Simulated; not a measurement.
# LaOsN3 (Pm-3m): single point, by script

What energy and properties does LaOsN3 (Pm-3m) have at the given structure? A script is to give a single point; the system is LaOsN3 (Pm-3m).

Program: the Python package of the program. Level of theory: DFT PBEsol+D3(BJ) with three-body term, plane waves, PAW. These are calculated values, not measurements.

## Step 1: The system

Symmetry: Pm-3m, No. 221, cubic system. The conventional cell has a = 3.951 Å, b = 3.951 Å, c = 3.951 Å, α = 90.00°, β = 90.00°, γ = 90.00°. La (site symmetry m-3m) has 12 N at 2.79 Å as nearest neighbours. Os (site symmetry m-3m) is surrounded by 6 N at 1.98 Å. N (site symmetry 4/mmm) is surrounded by 2 Os at 1.98 Å and 4 La at 2.79 Å.

No structure file is read: the coordinates are typed or built in the script.

## Step 2: The code

scf.py reads:

```python
# -*- coding: utf-8 -*-
import json
import warnings

import dft as az
from ase import Atoms
import numpy as np

warnings.simplefilter("ignore", az.DeckWarning)

atoms = Atoms(
    ["La", "Os", "N", "N", "N"],
    scaled_positions=[
        (0.5, 0.5, 0.5),
        (0.0, 0.0, 0.0),
        (0.5, 0.0, 0.0),
        (0.0, 0.5, 0.0),
        (0.0, 0.0, 0.5),
    ],
    cell=[
        (3.950555, 0.0, 0.0),
        (0.0, 3.950555, 0.0),
        (0.0, 0.0, 3.950555),
    ],
    pbc=True,
)
xtal = az.Crystal.from_ase(atoms)

calc = (
    xtal.calculation()
    .functional("PBEsol", dispersion="d3bjatm")
    .kpoints(spacing=0.2)
    .scf(tolerance=1e-07)
    .occupations("gaussian", width=0.1)
    .compute(density_of_states={"energy_step": 0.1, "method": "tetrahedron", "nscf_kmesh_spacing": 0.16}, band_table=True, stress=True)
)
result = calc.run(threads=1)
summary = result.report

n_atoms = len(summary["lattice"]["sites"])
print("F =", round(summary["free_energy_ev"], 4), "eV for", n_atoms, "atoms")
print("E(sigma -> 0) =", round(summary["energy_sigma0_ev"], 4), "eV, TS =", round(summary["entropy_ts_ev"], 5), "eV")
print("closed by", summary["closed_by"], "after", summary["n_iterations"], "iterations")

problems = list(summary["published_state_doubts"])
if not summary["converged"] or summary.get("closed_by") != "deck_thresholds":
    problems.append("loop closed by " + str(summary.get("closed_by")))
print("accepted" if not problems else f"check before use: {problems}")

keep = ["free_energy_ev", "energy_sigma0_ev", "fermi_energy_ev", "n_iterations", "converged", "magnetization_mub", "n_kpoints"]
with open("laosn3.json", "w") as handle:
    json.dump({key: summary[key] for key in keep}, handle, indent=1)

dos = result.density_of_states()
energy = np.asarray(dos.energies_ev) - dos.fermi_ev
top = min(levels[-1] for levels in summary["eigenvalues_ev"]) - dos.fermi_ev  # the computed bands end here
total = np.asarray(dos.spin_summed_g_bin_mean_per_ev)
print("E - E_F (eV)   states/eV")
for e in np.arange(-10, min(6, top), 1.0):
    print(f"{e:8.1f} {np.interp(e, energy, total):12.3f}")

print("pressure by term (GPa)")
for term, tensor in summary["stress_terms_gpa"].items():
    if np.any(tensor):
        print(f"  {term:28s} {np.trace(np.array(tensor)) / 3:12.3f}")
print(f"  {'total':28s} {np.trace(np.array(summary['stress_gpa'])) / 3:12.3f}")
```

## Step 3: The run

Command:

```console
python scf.py
```

Log:

```text
F = -18551.7835 eV for 5 atoms
E(sigma -> 0) = -18551.7785 eV, TS = 0.01002 eV
closed by deck_thresholds after 7 iterations
accepted
E - E_F (eV)   states/eV
   -10.0        0.000
    -9.0        0.000
    -8.0        2.708
    -7.0        2.112
    -6.0        5.574
    -5.0        2.514
    -4.0        0.675
    -3.0        1.379
    -2.0        4.175
    -1.0        2.167
     0.0        2.102
     1.0        1.998
     2.0        0.890
pressure by term (GPa)
  kinetic                          1967.737
  hartree                           702.127
  ewald                           -2984.226
  local_pseudopotential             783.195
  nonlocal_pseudopotential         -143.528
  augmentation                      107.131
  nlcc                             -240.816
  xc                               -201.480
  dispersion                         -3.537
  augmentation_tail                  -0.000
  scf_correction                     -0.001
  pulay_correction                    0.460
  total                             -12.938
```

Run time: 6.9 s. Hardware: 1 thread of Arm Neoverse V1, shared host; peak memory 0.43 GiB.

laosn3.json, as written:

```json
{
 "free_energy_ev": -18551.783467666068,
 "energy_sigma0_ev": -18551.778455711945,
 "fermi_energy_ev": 15.654098666991528,
 "n_iterations": 7,
 "converged": true,
 "magnetization_mub": 0.0,
 "n_kpoints": 35
}
```

## Step 4: Size and end state of the run

The report of the run holds:

| item | value |
| --- | --- |
| SCF cycles in all | 7 |
| k-points solved | 35 |
| plane waves | 1213 |
| bands | 26 |
| valence electrons | 42 |
| free energy (eV) | -18551.78347 |
| Fermi level (eV) | 15.654 |
| lowest empty less highest filled level on the mesh, by band count (eV) | -2.866 |
| pressure (GPa; positive when compressed) | -12.94 |

## Step 5: Density of states

From dos.tsv among the run's results, states per cell in windows of 2 eV from the Fermi level (on a coarse mesh the curve is spiky, and it ends where the bands solved end):

| from | to | states |
| --- | --- | --- |
| -10 | -8 | 0.49 |
| -8 | -6 | 5.03 |
| -6 | -4 | 5.34 |
| -4 | -2 | 4.55 |
| -2 | 0 | 4.65 |
| 0 | 2 | 4.40 |
| 2 | 4 | 5.54 |

## Step 6: The command-line twin

The engine's input of that run, saved to a file, gives the whole log.

input.yaml reads:

```yaml
crystal:
  lattice:
    - [3.950555, 0.0, 0.0]
    - [0.0, 3.950555, 0.0]
    - [0.0, 0.0, 3.950555]
  atoms:
    - { symbol: La, position: [0.5, 0.5, 0.5] }
    - { symbol: Os, position: [0.0, 0.0, 0.0] }
    - { symbol: "N", position: [0.5, 0.0, 0.0] }
    - { symbol: "N", position: [0.0, 0.5, 0.0] }
    - { symbol: "N", position: [0.0, 0.0, 0.5] }
kpoints:
  mp_grid: { kspacing: 0.2 }
hamiltonian:
  xc: pbesol
  dispersion: d3bjatm
scf:
  convergence: { dr2_threshold: 1.0e-07 }
  occupations: { method: gaussian, width: 0.1 }
output:
  dos: { de: 0.1, method: tetrahedron, nscf_kmesh: { kspacing: 0.16 } }
  stress: true
  eigenvalues: true
```

Command:

```console
dft run input.yaml --threads 1 --pin off --max-ram 3072MiB --backend cpu --events-out ev --progress --plain --runs-dir out
```

Log, shortened:

```text
Warning: output.stress: scf.convergence.dr2_threshold = 1e-7 eV (the SCF's general default) is looser than the 5e-10 eV advised for a printed stress (1e-10 eV for each atom of the cell: 5). What an SCF threshold leaves in a stress goes as its square root, and in the free energy as the [...]
Warning: RAYON_NUM_THREADS=1 ignored (pool sized by the plan → 1); use --threads N
[...]
Pseudopotentials: kind: paw
Pseudopotential: La, paw, valence charge 11, recommended cutoff 420 eV (normal), La.paw
Pseudopotential: Os, paw, valence charge 16, recommended cutoff 420 eV (normal), Os.paw
Pseudopotential: N, paw, valence charge 5, recommended cutoff 420 eV (normal), N.paw
Functional definition: PBEsol
[...]
Crystal: 5 atoms, lattice volume = 61.656 Å³
Basis set: ecut = 420 eV, 1213 PW (Γ)
Bands: 26, of which v1, the nominal top of the filled ones, is band 21 counted from 1 (20 counted from 0)
Symmetry: 48 space group operations
Space group: Pm-3m (ITA 221), of the structure as read, at distance tolerance 4.0e-5 Å
k-points: 35 of 512
[...]
SCF iter   1: F=—  HF=-18551.795344 eV  |F-HF|=—  |Δ(HF+E_count)|=         —  Δρ=9.03e-3  dr2=3.90e-2  ethr=1.77e-3  ⟨swp⟩=4.0  Hψ=3538  notcnv=0
[...]
SCF iter   7: F=-18551.783468 eV  HF=-18551.783468 eV  |F-HF|=1.42e-9  |Δ(HF+E_count)|=   4.04e-8  Δρ=3.79e-6  dr2=9.54e-9  ethr=2.38e-10  ⟨swp⟩=8.5  Hψ=3944  notcnv=0
[...]
NSCF: frozen V_eff on 56 k-points
SCF converged after 7 iterations
Free energy (F): -18551.783468 eV
[...]
E sigma→0 (E₀):  -18551.778456 eV
Entropy (-TS):   -0.010024 eV (-2.005 meV/atom)
Fermi energy:    15.654099 eV
[...]
--- Stress (GPa, compression-positive) ---
      -12.937965       0.000000       0.000000
        0.000000     -12.937965       0.000000
        0.000000       0.000000     -12.937965
  P = ⅓ Tr σ = -12.9380 GPa (-129.380 kbar)
--- Band table (eV; the first three rows and the last of 35) ---
  k-point 0: bands = ["-72.4915", "-31.8623", "-31.8623", "-31.8623", "-16.3192", "-0.5645", "0.0343", "0.0343", "0.0343", "0.9764", "0.9764", "11.6054", "11.6054", "11.6054", "12.2879", "12.2879", "12.2879", "13.5108", "13.5108", "13.5108", "14.9998", "14.9998", "14.9998", "16.4613", [...]
[...]
```

It took 6.4 s on 1 thread of Arm Neoverse V1, shared host; peak memory 0.35 GiB.

Script and command line differ by 0.000 meV in the energy.

## Step 7: Results

| quantity | value |
| --- | --- |
| free energy | -18551.7835 eV (-3710.3567 eV/atom) |
| gap on the mesh | none |
| pressure | -12.94 GPa |

The mesh shows no gap. The pressure of -12.9 GPa means that the cell would shrink if relaxed at this level. Reading the output:
- No spin polarisation was allowed.
- Pressure is positive in compression.
- Spin-orbit coupling, which matters for elements this heavy, is left out.
- At these settings the cell as given stands under about -13 GPa, so it isn't at this functional's equilibrium volume.
- This cell is a computed structure, which may not be the phase found in nature.
